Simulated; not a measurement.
# W2N: rattled cells, part 2 of 2

Aim: for W2N, compute energies and forces of randomly disturbed cells.

DFT PBEsol, scalar-relativistic, plane waves, PAW.

## 6. A further run, with the input changed

The input, input.yaml:

```yaml
crystal:
  lattice:
    - [2.8024643086, 0.0, 0.0]
    - [-1.4012321543, 2.4270052845, 0.0]
    - [0.0, 0.0, 17.4516839941]
  atoms:
    - { symbol: W, position: [0.0071563197, -0.0157221074, 0.0662832107] }
    - { symbol: W, position: [0.0307476999, 0.000279864, 0.9213004768] }
    - { symbol: W, position: [0.2411745338, 0.614340809, 0.2648042422] }
    - { symbol: W, position: [0.6692578521, 0.2790989363, 0.7360982013] }
    - { symbol: W, position: [0.3655837593, 0.7336300108, 0.4157343925] }
    - { symbol: W, position: [0.6095182689, 0.326183371, 0.5856121069] }
    - { symbol: "N", position: [0.0053114877, 0.025227717, 0.5006150174] }
    - { symbol: "N", position: [0.4064860785, 0.7018229585, 0.1529970084] }
    - { symbol: "N", position: [0.6647640002, 0.3351384407, 0.8565553438] }
basis:
  ecutwfc: 420
kpoints:
  mp_grid: { grid: [18, 18, 4] }
hamiltonian:
  xc: pbesol
scf:
  occupations: { method: gaussian, width: 0.15 }
  algorithm: density_mixing
output:
  forces: true
  eigenvalues: true
  stress: true
total_charge: 1
```

Started as:

```sh
> dft run input.yaml --threads 2 --pin off --max-ram 5120MiB --backend cpu --events-out ev --progress --plain --runs-dir out
```

Standard output:

```text
Warning: RAYON_NUM_THREADS=2 ignored (pool sized by the plan → 2); use --threads N
Engine: dft, x86_64-unknown-linux-gnu
Pseudopotentials: kind: paw
Pseudopotential: W, paw, valence charge 14, recommended cutoff 420 eV (normal), W.paw
Pseudopotential: N, paw, valence charge 5, recommended cutoff 420 eV (normal), N.paw
Functional definition: PBEsol
  exchange = pbesol_x
  correlation = pbesol_c
Crystal: 9 atoms, lattice volume = 118.699 Å³
Basis set: ecut = 420 eV, 2363 PW (Γ), exchange–correlation on 40×40×240 points (8 copies of the dense FFT grid, shifted against one another)
Bands: 59, of which v1, the nominal top of the filled ones, is band 49 counted from 1 (48 counted from 0)
Symmetry: 1 space group operations
Space group: P1 (ITA 1), of the structure as read, at distance tolerance 4.9e-5 Å
k-points: 652 of 1296 (time reversal used)
Non-local potential: W, projectors of the file, l = 0: 3, l = 1: 2, l = 2: 2, l = 3: 1
Non-local potential: N, projectors of the file, l = 0: 2, l = 1: 2, l = 2: 1
PAW form: soft (Blöchl's): semilocal exchange-correlation on the pseudo side does not see the compensation charge
PAW frozen core: W, regenerated for the run's functional, and the local potential with it (the file was generated under x = pbe(κ = 0.804, μ = 0.2195149727645171), c = pbe(β = 0.06672455060314922))
PAW frozen core: N, regenerated for the run's functional, and the local potential with it (the file was generated under x = pbe(κ = 0.804, μ = 0.2195149727645171), c = pbe(β = 0.06672455060314922))
PAW one-centre angular grid: W, 590 points (default); XC on 64 Gauss nodes
PAW one-centre angular grid: N, 110 points (default); XC on 64 Gauss nodes
Initial density: superposition of atomic densities (neutral atoms scaled as one to the charged cell's electrons: chi_scale 0, normalization atom), corrected by the library's trained network
Initial wavefunctions: pseudopotential atomic-orbital guess
Functional: x = pbesol(κ = 0.804, μ = 0.12345679012345678), c = pbesol(β = 0.046)
SCF iter   1: F=—  HF=-62690.832392 eV  |F-HF|=—  |Δ(HF+E_count)|=         —  Δρ=4.00e-2  dr2=1.44e1  ethr=1.77e-3  ⟨swp⟩=4.7  Hψ=144253  notcnv=0
preconditioner: auto → Kerker (q_TF=auto, 2.643 Å⁻¹)  [metal: Δε(μ)=0.000 eV  Ē_g=6.626 eV  σ=0.150 eV  W_gap=0.00  n_scr=32 (ndim 8)  ℏωp=24.1 eV  f_vac=0.000  D(μ)=7.11/eV (n_scr^D=84)]
SCF iter   2: F=—  HF=-62690.260396 eV  |F-HF|=—  |Δ(HF+E_count)|=   5.72e-1  Δρ=1.89e-2  dr2=4.78e0  ethr=1.77e-3  ⟨swp⟩=2.0  Hψ=50204  notcnv=0  defer=1362
SCF iter   3: F=—  HF=-62690.034836 eV  |F-HF|=—  |Δ(HF+E_count)|=   2.26e-1  Δρ=3.35e-3  dr2=2.55e-1  ethr=1.77e-3  ⟨swp⟩=2.1  Hψ=47587  notcnv=0  defer=1371
SCF iter   4: F=—  HF=-62690.024651 eV  |F-HF|=—  |Δ(HF+E_count)|=   1.02e-2  Δρ=1.42e-3  dr2=2.35e-2  ethr=2.60e-4  ⟨swp⟩=1.1  Hψ=44186  notcnv=0  defer=1271
SCF iter   5: F=—  HF=-62690.023235 eV  |F-HF|=—  |Δ(HF+E_count)|=   1.42e-3  Δρ=3.69e-4  dr2=9.02e-4  ethr=2.40e-5  ⟨swp⟩=1.8  Hψ=38542  notcnv=0  defer=1271
SCF iter   6: F=—  HF=-62690.023229 eV  |F-HF|=—  |Δ(HF+E_count)|=   5.54e-6  Δρ=1.32e-4  dr2=2.56e-5  ethr=9.20e-7  ⟨swp⟩=2.0  Hψ=49861  notcnv=0  defer=1271
SCF iter   7: F=—  HF=-62690.023214 eV  |F-HF|=—  |Δ(HF+E_count)|=   1.49e-5  Δρ=3.86e-5  dr2=5.79e-6  ethr=2.61e-8  ⟨swp⟩=2.0  Hψ=53564  notcnv=0  defer=1271
SCF iter   8: F=—  HF=-62690.023214 eV  |F-HF|=—  |Δ(HF+E_count)|=   5.17e-7  Δρ=1.05e-5  dr2=5.13e-7  ethr=5.91e-9  ⟨swp⟩=2.0  Hψ=47673  notcnv=0  defer=1271
SCF iter   9: F=-62690.023214 eV  HF=-62690.023214 eV  |F-HF|=4.98e-8  |Δ(HF+E_count)|=   5.02e-8  Δρ=3.34e-6  dr2=5.70e-8  ethr=1.02e-10  ⟨swp⟩=12.4  Hψ=153205  notcnv=0
SCF 1 converged in 9 iterations: F = -62690.023214 eV  dr2 = 5.70e-8
SCF converged after 9 iterations
Free energy (F): -62690.023214 eV
Harris-Foulkes:  -62690.023214 eV  (|F-HF|=4.98e-8)
Internal energy: -62689.944774 eV  (E = F + TS)
E sigma→0 (E₀):  -62689.983994 eV
Entropy (-TS):   -0.078439 eV (-8.715 meV/atom)
Fermi energy:    19.495847 eV
--- Per-component energies (eV) ---
  E_band       = -613.283046
  E_kinetic    = 3065.419661
  E_local      = -4700.478728  (includes V_loc(G=0)·N_el)
  E_nonlocal   = 156.058041
  E_hartree    = 1660.569858
  E_xc         = -1753.540894
  E_vxc        = -1638.776624  (∫ρ·V_xc dr)
  E_paw        = -50980.801704  (= ΣΔE_a)
  E_vpaw       = -816.643286  (= ΣTr[D̂ρ^β])
  E_aug_tail   = -0.000130  (compensation charges beyond the density's cutoff)
  E_ewald      = -10138.585930
  E_core_change = 1.415050  (= ΣΔE_core)
  E_smearing   = -0.078439  (= −TS)
  E_closure    = -0.000000  (closes the sum)
  E_deformation_potential = 27.341129  (in the stress; not in F)
  Σ components = -62690.023214   (vs F -62690.023214, Δ=0.00e0)
--- Forces (eV/Å), atoms counted from 1 ---
  atom   1  W      0.61139734     0.56106565     4.62312497
  atom   2  W     -1.20269482    -0.26053636     0.78278040
  atom   3  W     -0.78474351    -1.17257302    -1.72450372
  atom   4  W      1.02245786    -0.53549638     0.83116516
  atom   5  W      0.53359962     0.52438397     0.85760440
  atom   6  W     -0.17445547     0.97250840    -0.74249436
  atom   7  N     -0.49232303     0.08870942    -0.10392976
  atom   8  N     -0.56075254    -0.44155142    -1.62174740
  atom   9  N      1.04752180     0.26349354    -2.90201202
  max |Σ_I F_I| component: 1.23e-5 eV/Å
--- Stress (GPa, compression-positive) ---
       11.194309       3.977022       4.161595
        3.977022       9.401556       1.386211
        4.161595       1.386211      -5.902189
  P = ⅓ Tr σ = 4.8979 GPa (48.979 kbar)
--- Band table (eV; the first three rows and the last of 652) ---
  k-point 0: bands = ["-54.7484", "-54.7244", "-54.6347", "-54.5541", "-54.5268", "-54.5139", "-19.4154", "-19.3517", "-19.2853", "-18.7825", "-18.7056", "-18.5501", "-18.4837", "-18.4791", "-18.4659", "-18.4479", "-18.4449", "-18.4380", "-18.2880", "-18.2740", "-18.1716", "-18.1602", "-18.1404", "-18.1231", "2.4482", "2.8633", "4.0653", "10.3807", "10.8476", "11.7477", "12.8586", "13.3764", "14.4449", "14.6880", "14.7717", "15.4328", "15.6638", "15.7739", "16.1238", "16.4591", "17.3419", "17.4336", "17.8428", "18.3644", "18.5862", "18.7552", "19.1870", "19.2238", "19.2613", "19.2956", "19.4503", "19.8218", "19.8847", "19.9864", "20.3022", "20.4206", "20.6588", "21.1460", "21.2287"]
  k-point 1: bands = ["-54.7484", "-54.7244", "-54.6347", "-54.5541", "-54.5268", "-54.5139", "-19.4130", "-19.3576", "-19.2815", "-18.7848", "-18.7035", "-18.5501", "-18.4837", "-18.4791", "-18.4658", "-18.4479", "-18.4452", "-18.4380", "-18.2880", "-18.2740", "-18.1716", "-18.1602", "-18.1404", "-18.1231", "2.4484", "2.8630", "4.0654", "10.3641", "10.8896", "11.6961", "12.9405", "13.3143", "14.4507", "14.6879", "14.7718", "15.4305", "15.6635", "15.7809", "16.1239", "16.4521", "17.3423", "17.4367", "17.8452", "18.3636", "18.5843", "18.7583", "19.1826", "19.2268", "19.2653", "19.2943", "19.4458", "19.8246", "19.8710", "19.9986", "20.3073", "20.4092", "20.6894", "21.0929", "21.2033"]
  k-point 2: bands = ["-54.7484", "-54.7244", "-54.6347", "-54.5541", "-54.5268", "-54.5139", "-19.4102", "-19.3634", "-19.2780", "-18.7869", "-18.7015", "-18.5501", "-18.4837", "-18.4791", "-18.4657", "-18.4478", "-18.4456", "-18.4380", "-18.2880", "-18.2740", "-18.1716", "-18.1602", "-18.1404", "-18.1231", "2.4486", "2.8628", "4.0656", "10.3493", "10.9332", "11.6435", "13.0670", "13.2056", "14.4564", "14.6878", "14.7720", "15.4284", "15.6632", "15.7879", "16.1241", "16.4449", "17.3427", "17.4398", "17.8477", "18.3628", "18.5825", "18.7614", "19.1790", "19.2288", "19.2707", "19.2920", "19.4412", "19.8292", "19.8574", "20.0089", "20.3130", "20.3986", "20.7242", "21.0393", "21.1790"]
  k-point 651: bands = ["-54.6574", "-54.6340", "-54.5382", "-54.4672", "-54.4361", "-54.4265", "-19.6540", "-19.5435", "-19.5084", "-19.3294", "-19.1858", "-19.1673", "-19.1587", "-19.1313", "-19.1183", "-18.8092", "-18.7312", "-18.7051", "-18.6033", "-18.5722", "-18.5348", "-18.4101", "-18.3542", "-18.2837", "3.8669", "4.0608", "5.5775", "11.1566", "11.5574", "12.2228", "12.9159", "13.0833", "13.6047", "14.5319", "14.7471", "14.7882", "15.1552", "15.2560", "15.6362", "16.2048", "16.3165", "16.7767", "17.3298", "17.7742", "17.9648", "18.8910", "19.3316", "19.9848", "20.2474", "20.3994", "20.7562", "21.3029", "21.6164", "22.5634", "22.6091", "23.2933", "23.5670", "23.9055", "23.9362"]
```

Run time: 61 s. Hardware: 2 threads of AMD EPYC 9R45 (Zen 5), shared host; peak memory 2.9 GiB.

## 7. Can this result be trusted?

This run ends as converged. Convergence says nothing about whether the input makes sense.

In the input, total_charge is 1. The net charge is not the one intended, so the run treats another number of electrons.

The way back: delete total_charge (the default then holds).

```
    run     ending   energy change  pressure (GPa)  gap (eV)  force (eV/Å)  cycles  time
 step 5  converged               -            -0.1      0.00          4.55       8  60 s
altered  converged  not comparable             4.9      0.00          4.70       9  61 s
```

A change of charge puts the total energy on another scale; the pressure goes from -0.1 to 4.9 GPa and the largest force goes from 4.55 to 4.70 eV/Å. A charged periodic cell is neutralised by a uniform background, so its energy and pressure also depend on the cell's size.

## 8. The scan collected

Collected from the runs (energy zero: the undisturbed cell):

```
rms move (Å)  ΔE (meV/atom)  largest force (eV/Å)  shortest distance (Å)  pressure (GPa)
       0.000            0.0                  0.06                   1.95             0.2
       0.118          219.1                  7.31                   1.83            20.6
       0.158           56.3                  4.55                   1.91            -0.1
```

## 9. Summary of results

What follows sums up all 2 parts.

| quantity | value |
| --- | --- |
| costliest cell | 219.1 meV/atom at an rms move of 0.118 Å |
| step 6, run with scf.algorithm density_mixing, total_charge 1 (against step 5) | converged, 9 SCF cycles; not a sound result |

In words: The cost runs from 56.3 to 219.1 meV/atom. Energy over the square of the rms move lies between 2.3 and 15.7 eV/Å² per atom; a harmonic solid under isotropic random moves would keep it roughly constant, while strain and close contacts change it. The runs treat W without spin-orbit coupling. Spin polarisation is off in the runs that give these values; a magnetic solution could lie lower.
